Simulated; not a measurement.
# ZrCl3 on Al (100), part 3 of 4

This session takes Al and sets out to find where and how strongly ZrCl3 adsorbs.

DFT PBE+D3(BJ), scalar-relativistic, plane waves, PAW.

**4. A run with other settings**

File input.yaml:

```yaml
crystal:
  lattice:
    - [5.6324246419, 0.0, 0.0]
    - [0.0, 5.6324246419, 0.0]
    - [0.0, 0.0, 25.777835825]
  atoms:
    - { symbol: Al, position: [0.25, 0.25, 0.3297406368] }
    - { symbol: Al, position: [0.25, 0.75, 0.3297406368] }
    - { symbol: Al, position: [0.75, 0.25, 0.3297406368] }
    - { symbol: Al, position: [0.75, 0.75, 0.3297406368] }
    - { symbol: Al, position: [0.5, 0.5, 0.4069916071] }
    - { symbol: Al, position: [0.5, 0.0, 0.4069916071] }
    - { symbol: Al, position: [0.0, 0.5, 0.4069916071] }
    - { symbol: Al, position: [0.0, 0.0, 0.4069916071] }
    - { symbol: Al, position: [0.7504562501, 0.7508715699, 0.4886343764] }
    - { symbol: Al, position: [0.7433850031, 0.2425282948, 0.4854105641] }
    - { symbol: Al, position: [0.2555673993, 0.7546654038, 0.4912652635] }
    - { symbol: Al, position: [0.2517398016, 0.2498274984, 0.4887691532] }
    - { symbol: Al, position: [-0.0072999486, 0.0110824976, 0.5656582284] }
    - { symbol: Al, position: [-0.0068631779, 0.4928392762, 0.5642388758] }
    - { symbol: Al, position: [0.4996795528, -0.001906963, 0.5724454151] }
    - { symbol: Al, position: [0.512562649, 0.4913300331, 0.5657668042] }
    - { symbol: Zr, position: [-0.239043657, 0.2585405169, 0.6584016] }
    - { symbol: Cl, position: [-0.4799928752, 0.4671337871, 0.7167447308] }
    - { symbol: Cl, position: [-0.0360220107, 0.0133638316, 0.7168211893] }
    - { symbol: Cl, position: [0.0704267319, 0.5638311609, 0.6516867279] }
basis:
  ecutwfc: 420
kpoints:
  mp_grid: { grid: [5, 5, 1] }
hamiltonian:
  xc: pbe
  dispersion: d3bj
scf:
  occupations: { method: gaussian, width: 0.1 }
  max_iter: 75
output:
  forces: true
  eigenvalues: true
efield:
  axis: 3
  dipole_correction: true
  ramp_width: 0.04
magnetization:
  spin_polarized: true
  initial_magnetization: 1
```

Started as:

```bash
$ dft run input.yaml --threads 4 --pin off --max-ram 10240MiB --backend cpu --events-out ev --progress --plain --runs-dir out
```

Log, shortened:

```text
Warning: RAYON_NUM_THREADS=4 ignored (pool sized by the plan → 4); use --threads N
[...]
Pseudopotentials: kind: paw
Pseudopotential: Al, paw, valence charge 3, recommended cutoff 420 eV (normal), Al.paw
Pseudopotential: Zr, paw, valence charge 12, recommended cutoff 420 eV (normal), Zr.paw
Pseudopotential: Cl, paw, valence charge 7, recommended cutoff 420 eV (normal), Cl.paw
Functional definition: PBE
[...]
Crystal: 20 atoms, lattice volume = 817.781 Å³
Basis set: ecut = 420 eV, 15979 PW (Γ), exchange–correlation on 80×80×360 points (8 copies of the dense FFT grid, shifted against one another)
[...]
WARN: the starting moments were not kept: the SCF closed with an absolute magnetisation of 3.1e-5 μB, where they sum to 1 μB in size (20 sites). That is at most 0.1 of that sum. Measured as dr2_m measures the in/out step, that magnetisation stands 2.8e-11 eV from none, at or under the [...]
Levels:          The Fermi level and band energies are counted from a zero that moves with the ramp; work functions are not
[...]
--- Forces (eV/Å), atoms counted from 1 ---
  atom   1  Al     0.03908030     0.00651990    -0.19332437
  atom   2  Al    -0.01741533    -0.02108124    -0.17445111
  atom   3  Al    -0.00576081    -0.00543594    -0.23630637
  atom   4  Al     0.00398885     0.03858877    -0.19376707
  atom   5  Al    -0.06959993     0.01475465     0.14953738
  atom   6  Al    -0.01481027    -0.01616250     0.16124436
  atom   7  Al     0.03823169     0.03409206     0.33998753
  atom   8  Al     0.01706359    -0.06862784     0.14880173
[...]
--- Band table (eV; the first three rows and the last of 26) ---
[...]
```

It took 81 s on 4 threads of Arm Neoverse V1, shared host; peak memory 2 GiB.

**5. Checking the result**

The run converged and reported no error, with warnings (seeded moment not kept). Its log warns: «the starting moments were not kept: the SCF closed with an absolute magnetisation of 3.1e-5 μB, where they sum to 1 μB in size (20 sites) ...»

In the input, magnetization.spin_polarized is true; magnetization.initial_magnetization is 1. A typed moment is only a start; here the run ends at the energy of the run without it (within 1 meV an atom), so the result stands.

No remedy is needed.

```
    run     ending  energy change  gap (eV)  force (eV/Å)  cycles    time
 step 3  converged              0      0.00          0.34       -  11 min
altered  converged   0.0 meV/atom      0.00          0.34      15    81 s
```

With the changed spin polarisation the energy stays within 0.5 meV/atom: no moment survives, so both runs end on the same non-magnetic state.

[end of part 3 of 4]
